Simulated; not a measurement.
**PbF2 (Fluorocronite) under changes of volume**

One of the cells (17.354 Å³/atom); the others are scaled copies at fixed shape and fractional positions:

```
Pb F
1.0
     0.00000    2.96366    2.96366
     2.96366    0.00000    2.96366
     2.96366    2.96366    0.00000
Pb F
1 2
Direct
  0.00000 0.00000 0.00000
  0.75000 0.75000 0.75000
  0.25000 0.25000 0.25000
```

- Program: an electronic-structure code
- Functional: r2SCAN
- Potentials or basis: all-electron LAPW, scalar-relativistic
- Basis error allowed: 0.002 eV/atom
- k mesh: 8 × 8 × 8
- Occupations: fermi-dirac, width 0.05 eV
- Spin: no spin polarisation

```csv
volume (Å³/atom),energy over the lowest point (meV/atom),pressure (GPa),gap on the mesh (eV)
16.313,14.88,5.2,4.90
16.660,?,?,?
17.007,1.12,1.3,4.92
17.354,0.00,-0.3,4.93
17.701,2.16,-1.7,4.94
18.048,7.22,-3.0,4.94
18.395,14.93,-4.1,4.94
```

Task: What does the run at 16.660 Å³/atom give?

Result: Energy over the lowest point 5.93 meV/atom; pressure 3.1 GPa; gap on the mesh 4.91 eV.

Worked out: A Birch-Murnaghan fit of order 3 (a polynomial in V^(-2/3)) to the other rows has its minimum at 17.29 Å³/atom with B0 = V·E''(V) = 77 GPa and B' = 4.7. It gives 5.94 meV/atom at 16.660 Å³/atom, against the run's 5.93, and -dE/dV = 3.1 GPa, against 3.1. A straight line through the other rows of the gap, of slope 0.352 eV per unit of ln V, gives 4.91 eV, against the run's 4.91.

Energies are extrapolated to zero smearing.

Caveats: spin-orbit coupling is left out, which as a rule narrows the gap of such compounds by several tenths of an eV.

A mesh can miss the band edges.

Run times: 7 timed runs behind this (r2SCAN single point; inputs of 3 atoms) needed 6.1 to 6.5 s of wall time each (median 6.3 s), on 2 threads of Arm Neoverse V2. Launch command: `dft run input.yaml --threads 2 --pin off --max-ram 8192MiB --backend cpu --events-out ev --progress --plain --runs-dir out`. The hosts were shared, and the program was a development build.
